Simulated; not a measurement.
# SrMg: energies, forces and stress near the listed structure, part 2 of 2

How do energy, forces, pressure and gap of SrMg change under further strains and shifts, swapped elements, distortions that keep the symmetry? Each case is one self-consistent run.

DFT PBE, scalar-relativistic, plane waves, PAW.

### 8 A distortion that keeps the symmetry

What differs from the listed cell: strain xx, yy, zz, yz, xz, xy = +5.8, +5.8, -0.2, +0.0, +0.0, +0.0 %.

input.yaml reads:

```yaml
crystal:
  lattice:
    - [2.1602725568, 1.2472339422, 5.5114811709]
    - [-2.1602725568, 1.2472339422, 5.5114811709]
    - [0.0, -2.4944678844, 5.5114811709]
  atoms:
    - { symbol: Sr, position: [0.5, 0.5, 0.5] }
    - { symbol: Mg, position: [0.0, 0.0, 0.0] }
basis:
  ecutwfc: 420
kpoints:
  mp_grid: { grid: [12, 12, 12] }
hamiltonian:
  xc: pbe
scf:
  occupations: { method: gaussian, width: 0.1 }
output:
  forces: true
  stress: true
  eigenvalues: true
  populations: true
```

Run with:

```console
$ dft run input.yaml --threads 1 --pin off --max-ram 1331MiB --backend cpu --events-out ev --progress --plain --runs-dir out
```

Log, cut to the lines that bear on the results:

```text
Warning: RAYON_NUM_THREADS=1 ignored (pool sized by the plan → 1); use --threads N
[...]
Pseudopotentials: kind: paw
Pseudopotential: Sr, paw, valence charge 10, recommended cutoff 420 eV (normal), Sr.paw
Pseudopotential: Mg, paw, valence charge 10, recommended cutoff 420 eV (normal), Mg.paw
Functional definition: PBE
[...]
Crystal: 2 atoms, lattice volume = 89.100 Å³
Basis set: ecut = 420 eV, 1747 PW (Γ), exchange–correlation on 90×90×90 points (8 copies of the dense FFT grid, shifted against one another)
Bands: 14, of which v1, the nominal top of the filled ones, is band 10 counted from 1 (9 counted from 0)
Symmetry: 12 space group operations
Space group: R-3m (ITA 166), of the structure as read, at distance tolerance 4.5e-5 Å
k-points: 189 of 1728
[...]
SCF iter   1: F=—  HF=-5467.724449 eV  |F-HF|=—  |Δ(HF+E_count)|=         —  Δρ=9.87e-4  dr2=2.36e-3  ethr=1.77e-3  ⟨swp⟩=7.9  Hψ=18034  notcnv=0
[...]
SCF converged after 6 iterations
Free energy (F): -5467.724534 eV
[...]
E sigma→0 (E₀):  -5467.719005 eV
Entropy (-TS):   -0.011059 eV (-5.530 meV/atom)
Fermi energy:    4.077065 eV
[...]
--- Forces (eV/Å), atoms counted from 1 ---
  atom   1  Sr     0.00000000     0.00000000     0.00000000
  atom   2  Mg    -0.00000000     0.00000000     0.00000000
[...]
--- Stress (GPa, compression-positive) ---
       -1.470459       0.000000       0.000000
        0.000000      -1.470459      -0.000000
        0.000000      -0.000000      -0.773603
  P = ⅓ Tr σ = -1.2382 GPa (-12.382 kbar)
--- Band table (eV; the first three rows and the last of 189) ---
  k-point 0: bands = ["-72.2488", "-39.0123", "-39.0123", "-38.9948", "-32.2856", "-14.2848", "-14.2036", "-14.2036", "-0.2627", "4.1197", "4.8534", "6.6661", "6.6661", "7.6537"]
[...]
--- Löwdin populations: 2 sites ---
  site symbol       q [e]
     0     Sr      9.3936
     1     Mg      9.6563
  spilling = 0.047507 (of n_electrons = 20.000000)
```

Wall time 48 s (1 thread of an x86-64 CPU, shared host); peak memory 0.53 GiB.

Site by site:

```
atom  Löwdin electrons
 Sr1              9.39
 Mg2              9.66
```

The Löwdin counts miss 0.95 of the 20 electrons, which the atomic orbitals do not span, so they are no charges.

### 9 A distortion of lower symmetry

Against the listed cell: strain xx, yy, zz, yz, xz, xy = -2.4, -2.4, -0.9, +0.0, +0.0, +0.0 %; atoms moved by 0.10 Å root mean square, at most 0.10 Å.

input.yaml reads:

```yaml
crystal:
  lattice:
    - [1.9925381183, 1.150392419, 5.4719958997]
    - [-1.9925381183, 1.150392419, 5.4719958997]
    - [0.0, -2.300784838, 5.4719958997]
  atoms:
    - { symbol: Sr, position: [0.506036006, 0.506036006, 0.506036006] }
    - { symbol: Mg, position: [-0.006036006, -0.006036006, -0.006036006] }
basis:
  ecutwfc: 420
kpoints:
  mp_grid: { grid: [12, 12, 12] }
hamiltonian:
  xc: pbe
scf:
  occupations: { method: gaussian, width: 0.1 }
output:
  forces: true
  stress: true
  eigenvalues: true
```

Run with:

```console
$ dft run input.yaml --threads 1 --pin off --max-ram 1331MiB --backend cpu --events-out ev --progress --plain --runs-dir out
```

Log, cut to the lines that bear on the results:

```text
Warning: RAYON_NUM_THREADS=1 ignored (pool sized by the plan → 1); use --threads N
[...]
Pseudopotentials: kind: paw
Pseudopotential: Sr, paw, valence charge 10, recommended cutoff 420 eV (normal), Sr.paw
Pseudopotential: Mg, paw, valence charge 10, recommended cutoff 420 eV (normal), Mg.paw
Functional definition: PBE
[...]
Crystal: 2 atoms, lattice volume = 75.257 Å³
Basis set: ecut = 420 eV, 1465 PW (Γ), FFT grids on a1−a3, a2−a3, a3, exchange–correlation on 54×54×80 points (8 copies of the dense FFT grid, shifted against one another)
Bands: 14, of which v1, the nominal top of the filled ones, is band 10 counted from 1 (9 counted from 0)
Symmetry: 6 space group operations
Space group: R3m (ITA 160), of the structure as read, at distance tolerance 4.2e-5 Å
k-points: 189 of 1728 (time reversal used)
[...]
SCF iter   1: F=—  HF=-5467.717605 eV  |F-HF|=—  |Δ(HF+E_count)|=         —  Δρ=1.22e-3  dr2=3.89e-3  ethr=1.77e-3  ⟨swp⟩=7.5  Hψ=17779  notcnv=0
[...]
SCF iter   7: F=-5467.717530 eV  HF=-5467.717530 eV  |F-HF|=2.27e-8  |Δ(HF+E_count)|=  6.28e-10  Δρ=5.28e-6  dr2=2.95e-8  ethr=5.00e-10  ⟨swp⟩=6.1  Hψ=12677  notcnv=0
[...]
SCF converged after 7 iterations
Free energy (F): -5467.717530 eV
[...]
E sigma→0 (E₀):  -5467.711839 eV
Entropy (-TS):   -0.011381 eV (-5.691 meV/atom)
Fermi energy:    5.232398 eV
[...]
--- Forces (eV/Å), atoms counted from 1 ---
  atom   1  Sr     0.00000000    -0.00000000    -0.47707698
  atom   2  Mg     0.00000000    -0.00000000     0.47711190
[...]
--- Stress (GPa, compression-positive) ---
        0.940495       0.000000       0.000000
       -0.000000       0.940495      -0.000000
        0.000000      -0.000000       1.965577
  P = ⅓ Tr σ = 1.2822 GPa (12.822 kbar)
--- Band table (eV; the first three rows and the last of 189) ---
  k-point 0: bands = ["-70.9045", "-37.6648", "-37.6648", "-37.6543", "-30.7489", "-12.7883", "-12.6309", "-12.6309", "0.5150", "4.8909", "5.8711", "8.0766", "8.0766", "9.4549"]
[...]
```

Run time: 46 s. Hardware: 1 thread of an x86-64 CPU, shared host; peak memory 0.51 GiB.

### 10 Results

This closing draws on all 2 parts.

```
step                                                case  energy (meV/atom)  pressure (GPa)  largest force (eV/Å)  gap on the mesh (eV)
   3  substitution of an element, cell strained: Mg → Be                n/a            -0.8                  0.00                  0.00
   6         one element swapped, cell strained: Mg → Zn                n/a            -1.6                  0.00                  0.00
   7                     a change within the space group               +0.0             0.0                  0.00                  0.00
   8                a distortion that keeps the symmetry              +23.3            -1.2                  0.00                  0.00
   9                      a distortion of lower symmetry              +26.9             1.3                  0.48                  0.00
```

Energies are counted from step 7, with the smearing taken to zero. Other atoms or functionals have another zero of energy (n/a). A gap of 0.00 means none on the mesh at this level.

In words: Among the distorted cells of the listed formula and level the largest force, 0.48 eV/Å, comes in step 9, shared by 2 atoms. The distorted cells of the listed formula and level show no gap on the mesh.
